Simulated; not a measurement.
# GaH (triplet): one geometry, many settings

What do other methods and options give for GaH (triplet) at this geometry, and how long do they take?

Method: the settings change from run to run; program: unnamed code, Gaussian basis.

14 further runs of the same task are left out: 5 that didn't finish, 9 set aside as unsound or not needed. Runs told in other sessions of the task aren't counted.

### Step 1. The system

The geometry is a PBE0/def2-TZVPD stationary point (not a proven minimum) of the parent state, kept for this charge and spin. No spin-orbit coupling is included. The filled d shell of Ga may be among the frozen orbitals whatever the setting's name suggests.

2 atoms, charge 0, spin multiplicity 3.

Atoms are counted from 1 here; the program's logs count them from 0.

Bond lengths: Ga1–H2 1.603 Å.

### Step 2. MP2 on ROHF/cc-pVDZ

Contents of in.yaml:

```yaml
crystal:
  periodic: [false, false, false]
  atoms:
    - {symbol: Ga, position_ang: [0.000000, 0.000000, 0.000000]}
    - {symbol: H, position_ang: [0.000000, 0.000000, 1.602600]}
basis:
  gaussian: {orbitals: cc-pVDZ}
magnetization: {spin_polarized: false, initial_magnetization: 2}
correlation: {method: mp2, electrons: all}
```

The run is started by

```
dft run in.yaml --threads 1 --pin off --events-out ev --progress --plain --max-ram 2393MiB
```

The program printed:

```text
Functional definition: HF
  name "HF"
  cite "Fock, Z. Phys. 61, 126 (1930) doi:10.1007/BF01340294"
  parent pbe
  exchange = exact_x
  correlation = 0
366 factors; integrals over basis functions are off by at most 1.0e-3 eV
mean field evaluation 1: about -52346.2912 eV, gradient 5.0e0 eV
mean field evaluation 2: about -52346.2929 eV, gradient 5.0e0 eV
mean field evaluation 4: about -52346.8013 eV, gradient 1.1e0 eV
mean field evaluation 8: about -52346.8619 eV, gradient 8.9e-5 eV
mean field evaluation 16: about -52346.8619 eV, gradient 1.4e-6 eV
mean field -52346.86189619 eV, -1923.7116927077 hartree, gradient 1.1e-6 eV, S^2 2.000000; 2 other end points of the search recorded, 0 dependent functions left out
mean field evaluation 32: about -52346.9470 eV, gradient 2.8e-3 eV
reference -52346.86189619 eV, -1923.7116927077 hartree; 17, 15 occupied and 15, 17 virtual orbitals, 366 factors
second order -1.59923518 eV of doubles, -0.04302675 eV of singles
Total energy: -52348.50415812 eV, -1923.7720447202 hartree
```

Run time: 0.45 s. Hardware: 1 thread of Arm Neoverse V1, shared host.

### Step 3. MP2 on UHF/6-31G

Contents of in.yaml:

```yaml
crystal:
  periodic: [false, false, false]
  atoms:
    - {symbol: Ga, position_ang: [0.000000, 0.000000, 0.000000]}
    - {symbol: H, position_ang: [0.000000, 0.000000, 1.602600]}
basis:
  gaussian: {orbitals: 6-31G}
magnetization: {spin_polarized: true, initial_magnetization: 2}
correlation: {method: mp2, electrons: all}
scf: {lower_state_search: off}
```

The command is unchanged.

The program printed:

```text
Functional definition: HF
  name "HF"
  cite "Fock, Z. Phys. 61, 126 (1930) doi:10.1007/BF01340294"
  parent pbe
  exchange = exact_x
  correlation = 0
these checks for a lower state are left out or cut short: stability, starts, cluster_reference, orbital_swaps, neighbouring_geometries, increment
285 factors; integrals over basis functions are off by at most 6.6e-4 eV
mean field evaluation 1: about -52338.3118 eV, gradient 4.7e0 eV
mean field evaluation 2: about -52338.3129 eV, gradient 4.7e0 eV
mean field evaluation 4: about -52338.7704 eV, gradient 1.2e0 eV
mean field evaluation 8: about -52338.8101 eV, gradient 7.6e-4 eV
mean field -52338.80987928 eV, -1923.4157865440 hartree, gradient 9.3e-7 eV, S^2 2.009034; 0 other end points of the search recorded, 0 dependent functions left out
reference -52338.80987928 eV, -1923.4157865440 hartree; 17, 15 occupied and 14, 16 virtual orbitals, 285 factors
second order -6.37826177 eV of doubles, -0.00000000 eV of singles
Total energy: -52345.18814105 eV, -1923.6501833406 hartree
Checks for a lower state left out: stability, starts, cluster_reference, orbital_swaps, neighbouring_geometries, increment
```

It took 0.24 s on 1 thread of Arm Neoverse V1, shared host.

From the report: ⟨S²⟩ of the determinant 2.009 (pure triplet: 2.00).

### Step 4. CISD/cc-pVDZ

Contents of in.yaml:

```yaml
crystal:
  periodic: [false, false, false]
  atoms:
    - {symbol: Ga, position_ang: [0.000000, 0.000000, 0.000000]}
    - {symbol: H, position_ang: [0.000000, 0.000000, 1.602600]}
basis:
  gaussian: {orbitals: cc-pVDZ}
magnetization: {spin_polarized: false, initial_magnetization: 2}
correlation: {active_space: {ras: {orbitals: [1, 2, 15], electrons: 4, max_holes: 2, max_particles: 2}, fixed_orbitals: true}}
accuracy: high
```

Launched as before.

The program printed:

```text
Functional definition: HF
  name "HF"
  cite "Fock, Z. Phys. 61, 126 (1930) doi:10.1007/BF01340294"
  parent pbe
  exchange = exact_x
  correlation = 0
591 factors; integrals over basis functions are off by at most 4.7e-9 eV
mean field evaluation 1: about -52346.2885 eV, gradient 5.0e0 eV
mean field evaluation 2: about -52346.2924 eV, gradient 5.0e0 eV
mean field evaluation 4: about -52346.8021 eV, gradient 1.1e0 eV
mean field evaluation 8: about -52346.8619 eV, gradient 9.7e-5 eV
mean field evaluation 16: about -52346.8708 eV, gradient 9.0e-4 eV
mean field -52346.86194147 eV, -1923.7116943715 hartree, gradient 5.5e-8 eV, S^2 2.000000; 2 other end points of the search recorded, 0 dependent functions left out
reference -52346.86194147 eV, -1923.7116943715 hartree; 17, 15 occupied and 15, 17 virtual orbitals, 591 factors
state -52348.25478617 eV, -1923.7628804704 hartree
Total energy: -52348.25478617 eV, -1923.7628804704 hartree
```

It took 0.93 s on 1 thread of Arm Neoverse V1, shared host.

From the report: 818 determinants.

### Step 5. CISD/pcseg-2

Contents of in.yaml:

```yaml
crystal:
  periodic: [false, false, false]
  atoms:
    - {symbol: Ga, position_ang: [0.000000, 0.000000, 0.000000]}
    - {symbol: H, position_ang: [0.000000, 0.000000, 1.602600]}
basis:
  gaussian: {orbitals: pcseg-2}
magnetization: {spin_polarized: false, initial_magnetization: 2}
hamiltonian: {pseudopotentials: {relativity: none}}
correlation: {active_space: {ras: {orbitals: [1, 2, 40], electrons: 4, max_holes: 2, max_particles: 2}, fixed_orbitals: true}}
output: {forces: true}
```

The command is unchanged.

The program printed, shortened:

```text
Functional definition: HF
  name "HF"
  cite "Fock, Z. Phys. 61, 126 (1930) doi:10.1007/BF01340294"
  parent pbe
[...]
367 factors; integrals over basis functions are off by at most 1.2e-3 eV
[...]
mean field -52347.99861415 eV, -1923.7534663220 hartree, gradient 9.8e-6 eV, S^2 2.000000; 2 other end points of the search recorded, 0 dependent functions left out
reference -52347.99861415 eV, -1923.7534663220 hartree; 17, 15 occupied and 40, 42 virtual orbitals, 367 factors
state -52349.55815370 eV, -1923.8107783436 hartree
[...]
Total energy: -52349.55815370 eV, -1923.8107783436 hartree
Atom 0 at     0.000000     0.000000     0.000000 Å, force    -0.000000     0.000000    -0.104759 eV/Å
Atom 1 at     0.000000     0.000000     1.602600 Å, force     0.000000    -0.000000     0.104759 eV/Å
Dipole moment:    -0.000000    -0.000000    -0.075542 e Å
```

Run time: 2.2 s. Hardware: 1 thread of Arm Neoverse V1, shared host.

From the report: 5,398 determinants.

### Step 6. MRCISD+Q(relaxed)(6,4)/6-31G

Contents of in.yaml:

```yaml
crystal:
  periodic: [false, false, false]
  atoms:
    - {symbol: Ga, position_ang: [0.000000, 0.000000, 0.000000]}
    - {symbol: H, position_ang: [0.000000, 0.000000, 1.602600]}
basis:
  gaussian: {orbitals: 6-31G}
magnetization: {spin_polarized: false, initial_magnetization: 2}
correlation: {method: fic_mrcisd_q_relaxed, electrons: valence, active_space: {window: {electrons: 6, orbitals: 4}, states: [{multiplicity: 3, weights: [0.5, 1, 1]}]}}
```

Launched as before.

The program printed, shortened:

```text
Functional definition: HF
  name "HF"
  cite "Fock, Z. Phys. 61, 126 (1930) doi:10.1007/BF01340294"
  parent pbe
[...]
464 factors; integrals over basis functions are off by at most 7.1e-8 eV
[...]
mean field -52338.76340736 eV, -1923.4140787324 hartree, gradient 5.2e-6 eV, S^2 2.000000; 2 other end points of the search recorded, 0 dependent functions left out
reference -52338.76340736 eV, -1923.4140787324 hartree; 17, 15 occupied and 14, 16 virtual orbitals, 464 factors
state -52338.39618419 eV, -1923.4005835297 hartree
state -52332.92256021 eV, -1923.1994315587 hartree
state -52330.43340479 eV, -1923.1079567844 hartree
contracted CI cycle   1: correlation 0.00000000 eV, 0.0000000000 hartree, residual 3.19e1 eV
contracted CI cycle   2: correlation -4.89334723 eV, -0.1798271939 hartree, residual 3.55e0 eV
contracted CI cycle   3: correlation -5.03625733 eV, -0.1850790432 hartree, residual 1.03e0 eV
[...]
contracted CI cycle  16: correlation -4.90011533 eV, -0.1800759171 hartree, residual 1.15e-3 eV
contracted CI cycle  17: correlation -4.90011537 eV, -0.1800759183 hartree, residual 7.25e-4 eV
contracted CI cycle  18: correlation -4.90011537 eV, -0.1800759186 hartree, residual 2.90e-4 eV
contracted CI cycle  19: correlation -4.90011538 eV, -0.1800759186 hartree, residual 1.36e-4 eV
contracted CI cycle  20: correlation -4.90011538 eV, -0.1800759187 hartree, residual 1.11e-4 eV
contracted CI cycle  21: correlation -4.90011538 eV, -0.1800759187 hartree, residual 9.36e-5 eV
contracted CI cycle  22: correlation -4.90011538 eV, -0.1800759187 hartree, residual 4.07e-5 eV
contracted CI cycle  23: correlation -4.90011538 eV, -0.1800759187 hartree, residual 1.17e-5 eV
state -52330.43340479 eV, -1923.1079567844 hartree; corrected -52338.66800467 eV, -1923.4105727481 hartree
WARN: 1 active orbitals are nearly empty or full. The corrections depend on them more than the energy does, and are more stable in an active space without them
Total energy: -52339.71098913 eV, -1923.4489017203 hartree
```

It took 1.8 s on 1 thread of Arm Neoverse V1, shared host.

From the report: 6 determinants; active occupations (of the averaged states) 2.00, 1.40, 1.40, 1.20. The report marks this result as in doubt.

### Step 7. CCSDT on ROHF/aug-cc-pVDZ

Contents of in.yaml:

```yaml
crystal:
  periodic: [false, false, false]
  atoms:
    - {symbol: Ga, position_ang: [0.000000, 0.000000, 0.000000]}
    - {symbol: H, position_ang: [0.000000, 0.000000, 1.602600]}
basis:
  gaussian: {orbitals: aug-cc-pVDZ}
magnetization: {spin_polarized: false, initial_magnetization: 2}
correlation: {method: ccsdt, electrons: outside_noble_gas}
```

Launched as before.

The program printed, shortened:

```text
Functional definition: HF
  name "HF"
  cite "Fock, Z. Phys. 61, 126 (1930) doi:10.1007/BF01340294"
  parent pbe
[...]
787 factors; integrals over basis functions are off by at most 2.5e-7 eV
[...]
mean field -52346.88138567 eV, -1923.7124089329 hartree, gradient 1.8e-6 eV, S^2 2.000000; 4 other end points of the search recorded, 0 dependent functions left out
determinant -52346.88138567 eV, -1923.7124089329 hartree, with singles and doubles -52348.32137874 eV, -1923.7653277019 hartree
determinant -52343.51096184 eV, -1923.5885481414 hartree, with singles and doubles -52345.02368968 eV, -1923.6441398642 hartree
14 core orbitals not correlated: weight in the atoms' cores, before any rotation towards them, 0.999 or more for the frozen orbitals, at most 0.001 for the correlated occupied ones
reference -52346.88138567 eV, -1923.7124089329 hartree; 3, 1 occupied and 28, 30 virtual orbitals, 787 factors
second order -0.99797678 eV of doubles, -0.03077816 eV of singles
cycle   1  -1.28526389 eV  change   -2.6e-1 eV  update   5.3e-2
[...]
cycle  14  -1.48824557 eV  change    2.5e-7 eV  update   1.4e-7
Total energy: -52348.36963125 eV, -1923.7671009489 hartree
```

Run time: 3.5 s. Hardware: 1 thread of Arm Neoverse V1, shared host.

From the report: correlation -1.4882 eV; T1 0.042; largest double amplitude 0.05.

### Step 8. The runs in one table

Where basis and cores are those of an earlier FCI/aug-cc-pVDZ run (-52348.3682 eV), and the records show the same count of frozen orbitals and kind of state, the miss against it is given; a blank cell means that this couldn't be shown. † marks a result that the program doubts.

```csv
level,correlated,functions,energy (eV),from FCI (meV),time
MP2 on ROHF/cc-pVDZ,all,32,-52348.5042,,0.45 s
MP2 on UHF/6-31G,all,31,-52345.1881,,0.24 s
CISD/cc-pVDZ,outside noble gas,32,-52348.2548,,0.93 s
CISD/pcseg-2,outside noble gas,57,-52349.5582,,2.2 s
"MRCISD+Q(relaxed)(6,4)/6-31G (mean of several states) †",valence,31,-52339.7110,,1.8 s
CCSDT on ROHF/aug-cc-pVDZ,outside noble gas,45,-52348.3696,-1.4,3.5 s
```

### Step 9. What came out

```
quantity                             value
    runs                                 6
quickest          MP2 on UHF/6-31G, 0.24 s
 slowest  CCSDT on ROHF/aug-cc-pVDZ, 3.5 s
```

What this shows: CCSDT on ROHF/aug-cc-pVDZ took 15 times as long as MP2 on UHF/6-31G; the jobs differ in more than the method.
